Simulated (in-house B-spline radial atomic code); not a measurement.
# Np⁷⁴⁺: excited configurations

Wanted: excitation energies of Np⁷⁴⁺ as differences of total energies (ΔSCF).

The numbers are computed with in-house B-spline radial atomic code version 1 (Dirac-Hartree-Fock, average of configuration, Fermi nucleus, basis-set limit), except any that are marked as measured or tabulated.

## 1. Starting point

| Quantity | Value |
| --- | --- |
| element | neptunium (Z = 93) |
| charge | +74 |
| electrons | 19 |
| configuration | [Ar] 3d1 |
| Hamiltonian | Dirac-Coulomb |
| nucleus | Fermi, rms radius 5.744 fm |

Outer shells as boxes (Hund's rule):

[Ar] 3d1
```
[Ar] core
3d [↑ ][  ][  ][  ][  ]
```

The boxes draw the filling by Hund's rule, which heavy ions in jj coupling don't follow; these runs average over all states of the configuration.

Settings, as recorded:

```ini
Z = 93
electrons = 19.0
configuration = [Ar] 3d1
hamiltonian = dirac
method = hf
spin_polarised = False
nucleus = fermi
rms_radius = 5.743554869145866
mass_number = 237
atomic_mass = 237.04817164
speed_of_light = 137.035999084
```

From the earlier run of the reference: total energy -22267.004411 hartree. Levels, eight at most:

```csv
orbital,occupation,energy (eV),<r> (bohr)
2s1/2,2,-28752.7,0.05516
2p1/2,2,-27979.4,0.04462
2p3/2,4,-23874.2,0.05467
3s1/2,2,-11214.5,0.1373
3p1/2,2,-10896.9,0.1282
3p3/2,4,-9815.87,0.1437
3d3/2,0.4,-9464.93,0.1223
3d5/2,0.6,-9237.00,0.1269
```

## 2. Run with [Ne] 3s2 3p5 3d1 4p1

Settings, as recorded:

```ini
Z = 93
electrons = 19.0
configuration = [Ne] 3s2 3p5 3d1 4p1
hamiltonian = dirac
method = hf
spin_polarised = False
nucleus = fermi
rms_radius = 5.743554869145866
mass_number = 237
atomic_mass = 237.04817164
speed_of_light = 137.035999084
```

## 3. Configuration [Ar] 6g1

Settings: those of step 2 with these lines changed.

```diff
@@ -2,3 +2,3 @@
 electrons = 19.0
-configuration = [Ne] 3s2 3p5 3d1 4p1
+configuration = [Ar] 6g1
 hamiltonian = dirac
```

## 4. Configuration [Ne] 3s2 3p5 3d1 7f1

Settings: those of step 3 with these lines changed.

```diff
@@ -2,3 +2,3 @@
 electrons = 19.0
-configuration = [Ar] 6g1
+configuration = [Ne] 3s2 3p5 3d1 7f1
 hamiltonian = dirac
```

## 5. Run with [Ne] 3s2 3p5 3d1 5p1

Settings: those of step 4 with these lines changed.

```diff
@@ -2,3 +2,3 @@
 electrons = 19.0
-configuration = [Ne] 3s2 3p5 3d1 7f1
+configuration = [Ne] 3s2 3p5 3d1 5p1
 hamiltonian = dirac
```

## 6. Configuration [Ar] 5g1

Settings: those of step 5 with these lines changed.

```diff
@@ -2,3 +2,3 @@
 electrons = 19.0
-configuration = [Ne] 3s2 3p5 3d1 5p1
+configuration = [Ar] 5g1
 hamiltonian = dirac
```

Before running: How far above the reference does each configuration lie (order and size, in eV)?

As calculated:

| net move | configuration | energy above the reference (eV) | with Breit, QED, recoil (eV) | largest <r> (bohr) |
| --- | --- | --- | --- | --- |
| 3p → 4p | [Ne] 3s2 3p5 3d1 4p1 | 4728.20 | 4716.72 | 0.275 |
| 3d → 5g | [Ar] 5g1 | 6245.25 | 6238.20 | 0.363 |
| 3p → 5p | [Ne] 3s2 3p5 3d1 5p1 | 6779.40 | 6764.35 | 0.446 |
| 3d → 6g | [Ar] 6g1 | 7184.79 | 7177.73 | 0.581 |
| 3p → 7f | [Ne] 3s2 3p5 3d1 7f1 | 8584.45 | 8566.14 | 0.883 |

Quantum defects of the promoted electron, δ = n − ζ/√(−2ε) with ζ = 75 and ε its orbital energy in hartree:

| promotion | δ |
| --- | --- |
| 3p → 4p | 0.252 |
| 3d → 5g | 0.016 |
| 3p → 5p | 0.252 |
| 3d → 6g | 0.022 |
| 3p → 7f | 0.063 |

The energies run from 4728.20 eV (3p → 4p) to 8584.45 eV (3p → 7f). Of those tabulated, the defect is largest for 5p (0.25) and least for 5g (0.02). Two partly filled shells share a symmetry and can mix in the average, which may lower the energy, for: 3p → 4p; 3p → 5p. These are averages over configurations, without correlation, not spectroscopic levels.

Cost: 6 timed runs behind this took 0.26 to 0.39 s of wall time each (median 0.32 s), on one thread (processor not recorded).
